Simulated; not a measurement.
# Ti2O (011): surface energy and levels

This session takes Ti2O and sets out to cut the (011) surface, relax it and get its surface energy and levels.

Program: an electronic-structure code. Level of theory: DFT PBE, scalar-relativistic, plane waves, PAW. These are calculated values, not measurements.

3 further runs of the same task are left out: 3 set aside as unsound or not needed.

**1. The starting structure**

Symmetry: P-3m1, No. 164, trigonal system. Conventional cell: a = 2.979 Å, b = 2.979 Å, c = 4.805 Å, α = 90.00°, β = 90.00°, γ = 120.00°. Ti (site symmetry 3m) is surrounded by 3 O at 2.14 Å. O (site symmetry -3m) is surrounded by 6 Ti at 2.14 Å.

Structure file:

```xyz
3
Lattice="2.9790 0.0000 0.0000 -1.4895 2.5799 0.0000 0.0000 0.0000 4.8053" Properties=species:S:1:pos:R:3 pbc="T T T"
Ti    1.4895    0.8600    1.2790
Ti    0.0000    1.7199    3.5263
O     0.0000    0.0000    0.0000
```

It is the result of an earlier relaxation at this level (volume 12.31 Å³/atom; gap on the mesh: none (metal)).

**2. The bulk in the cell of the plane**

input.yaml

```yaml
crystal:
  lattice:
    - [2.978970528, 0.0, 0.0]
    - [-1.489485264, 5.4540474711, 0.0]
    - [1.489485264, -1.2203229052, 2.2729960541]
  atoms:
    - { symbol: Ti, position: [0.3333333333, 0.2661701768, 0.5995035101] }
    - { symbol: Ti, position: [0.6666666667, 0.7338298232, 0.4004964899] }
    - { symbol: O, position: [0.0, 0.0, 0.0] }
basis:
  ecutwfc: 420
kpoints:
  mp_grid: { grid: [12, 7, 15] }
hamiltonian:
  xc: pbe
scf:
  occupations: { method: gaussian, width: 0.1 }
output:
  forces: true
  stress: true
  eigenvalues: true
```

Started as:

```sh
> dft run input.yaml --threads 2 --pin off --max-ram 5120MiB --backend cpu --events-out ev --progress --plain --runs-dir out
```

Standard output (excerpt; [...] marks lines left out):

```text
[...]
SCF converged after 7 iterations
Free energy (F): -5569.706618 eV
[...]
E sigma→0 (E₀):  -5569.703939 eV
Entropy (-TS):   -0.005358 eV (-1.786 meV/atom)
Fermi energy:    15.093638 eV
[...]
--- Forces (eV/Å), atoms counted from 1 ---
  atom   1  Ti    -0.00652161     0.00637636     0.00410961
  atom   2  Ti     0.00652161    -0.00637636    -0.00410961
  atom   3  O      0.00000000     0.00000000     0.00000000
[...]
--- Stress (GPa, compression-positive) ---
       -0.005595       0.004178      -0.009135
        0.004178      -0.030424      -0.005709
       -0.009135      -0.005709       0.002169
  P = ⅓ Tr σ = -0.0113 GPa (-0.113 kbar)
--- Band table (eV; the first three rows and the last of 631) ---
  k-point 0: bands = ["-42.1467", "-42.0291", "-18.7759", "-18.1681", "-18.1677", "-18.0874", "-18.0871", "-18.0810", "-5.9945", "7.4833", "9.0730", "9.0732", "11.3600", "14.9483", "15.2809", "15.6256", "15.6260", "16.1627", "16.1630"]
[...]
```

Run time: 4.9 s. Hardware: 2 threads of Intel Xeon 6975P-C (Granite Rapids), shared host; peak memory 0.67 GiB.

The bulk reference has the slab's in-plane cell, mesh and smearing. Its energy with the smearing taken to zero: -1856.5680 eV/atom.

**3. The (011) slab**

Planes are indexed in the bulk's conventional cell (P-3m1 (No. 164)), a = 2.979 Å, b = 2.979 Å, c = 4.805 Å, α = 90.00°, β = 90.00°, γ = 120.00°.

The slab is a (011) slab, 9.5 Å thick as cut, with 15 Å of vacuum; its outer planes are Ti (top) and Ti (bottom).

The slab as cut. Layers, bottom to top:

| plane | atoms per cell | height over the lowest (Å) |
| --- | --- | --- |
| 1 | Ti | 0.00 |
| 2 | Ti | 0.45 |
| 3 | O | 1.36 |
| 4 | Ti | 2.27 |
| 5 | Ti | 2.73 |
| 6 | O | 3.64 |
| 7 | Ti | 4.55 |
| 8 | Ti | 5.00 |
| 9 | O | 5.91 |
| 10 | Ti | 6.82 |
| 11 | Ti | 7.27 |
| 12 | O | 8.18 |
| 13 | Ti | 9.09 |
| 14 | Ti | 9.54 |

(Continued in part 2 of 3.)
